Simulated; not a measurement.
# Ti5Ge3: the cost of one run

Method: DFT, PBE, plane-wave PAW, default files, scalar-relativistic, frozen cores, as far as a step names no other.

## 1. Starting point

It takes space group P6_3/mcm (No. 193, hexagonal). The conventional cell has a = 7.537 Å, b = 7.537 Å, c = 5.223 Å, α = 90.00°, β = 90.00°, γ = 120.00°. Around Ti (site symmetry 32) lie 2 Ti at 2.61 Å and 6 Ge at 2.65 Å. Around Ti (site symmetry m2m) lie 5 Ge at 2.62 to 2.91 Å and 10 Ti at 3.00 to 3.25 Å. Ge (site symmetry m2m) has 9 Ti at 2.62 to 2.91 Å as nearest neighbours.

Structure file:

```
Ti Ge
1.0
     7.53700    0.00000    0.00000
    -3.76850    6.52723    0.00000
     0.00000    0.00000    5.22300
Ti Ge
10 6
Direct
  0.33333 0.66667 0.00000
  0.66667 0.33333 0.50000
  0.66667 0.33333 0.00000
  0.33333 0.66667 0.50000
  0.23000 0.00000 0.25000
  0.23000 0.23000 0.75000
  0.00000 0.23000 0.25000
  0.77000 0.00000 0.75000
  0.77000 0.77000 0.25000
  0.00000 0.77000 0.75000
  0.60000 0.00000 0.25000
  0.60000 0.60000 0.75000
  0.00000 0.60000 0.25000
  0.40000 0.00000 0.75000
  0.40000 0.40000 0.25000
  0.00000 0.40000 0.75000
```

The earlier run gave: no gap over 0.1 eV on the mesh, largest force 0.941 eV/Å, pressure 0.9 GPa.

The printed gradients, by site:

```tsv
site	atoms	first shell	V_zz (10²¹ V/m²)	η	C_Q (MHz)
Ti1	1, 2, 3, 4	2 Ti at 2.61 Å, 6 Ge at 2.65 Å	-2.14	0.00	-12.8 (⁴⁹Ti)
Ti5	5, 6, 7, 8, …	5 Ge at 2.62–2.91 Å, 10 Ti at 3.00–3.25 Å	-3.01	0.11	-18.0 (⁴⁹Ti)
Ge	11, 12, 13, 14, …	9 Ti at 2.62–2.91 Å, 2 Ge at 3.02 Å	8.98	1.00	-42.5 (⁷³Ge)
```

Conventions: |V_zz| ≥ |V_yy| ≥ |V_xx|, η = (V_xx − V_yy)/V_zz, C_Q = eQV_zz/h. Q values from Pyykkö, Mol. Phys. 116, 1328 (2018).

## 2. Ions relaxed at fixed cell

Input file input.yaml:

```yaml
crystal:
  lattice:
    - [7.5369984982, 0.0, 0.0]
    - [-3.7684992491, 6.5272321677, 0.0]
    - [0.0, 0.0, 5.223]
  atoms:
    - { symbol: Ti, position: [0.3333333333, 0.6666666667, 0.0] }
    - { symbol: Ti, position: [0.6666666667, 0.3333333333, 0.5] }
    - { symbol: Ti, position: [0.6666666667, 0.3333333333, 0.0] }
    - { symbol: Ti, position: [0.3333333333, 0.6666666667, 0.5] }
    - { symbol: Ti, position: [0.23, 0.0, 0.25] }
    - { symbol: Ti, position: [0.23, 0.23, 0.75] }
    - { symbol: Ti, position: [0.0, 0.23, 0.25] }
    - { symbol: Ti, position: [0.77, 0.0, 0.75] }
    - { symbol: Ti, position: [0.77, 0.77, 0.25] }
    - { symbol: Ti, position: [0.0, 0.77, 0.75] }
    - { symbol: Ge, position: [0.6, 0.0, 0.25] }
    - { symbol: Ge, position: [0.6, 0.6, 0.75] }
    - { symbol: Ge, position: [0.0, 0.6, 0.25] }
    - { symbol: Ge, position: [0.4, 0.0, 0.75] }
    - { symbol: Ge, position: [0.4, 0.4, 0.25] }
    - { symbol: Ge, position: [0.0, 0.4, 0.75] }
kpoints:
  mp_grid: { grid: [6, 6, 7] }
scf:
  occupations: { method: fermi_dirac, width: 0.05 }
hamiltonian:
  xc: pbe
  pseudopotentials: { kind: paw, frozen_core: stored }
output:
  forces: true
  stress: true
  populations: true
  efg: { quadrupole_moments_barn: { Ti: 0.247, Ge: -0.196 } }
  write_density: true
  write_potential: true
  elf: true
  volumetric_format: npy
relax:
  f_tol: 0.02
  max_steps: 60
```

Launch:

```bash
> dft run input.yaml --threads 4 --pin off --max-ram 8192MiB --backend cpu --events-out ev --progress --plain --runs-dir out
```

Q: Estimate wall time and peak memory on 4 threads of Intel Xeon Platinum 8488C (Sapphire Rapids), shared host.

About 63 s, with a peak of 1.5 GiB.
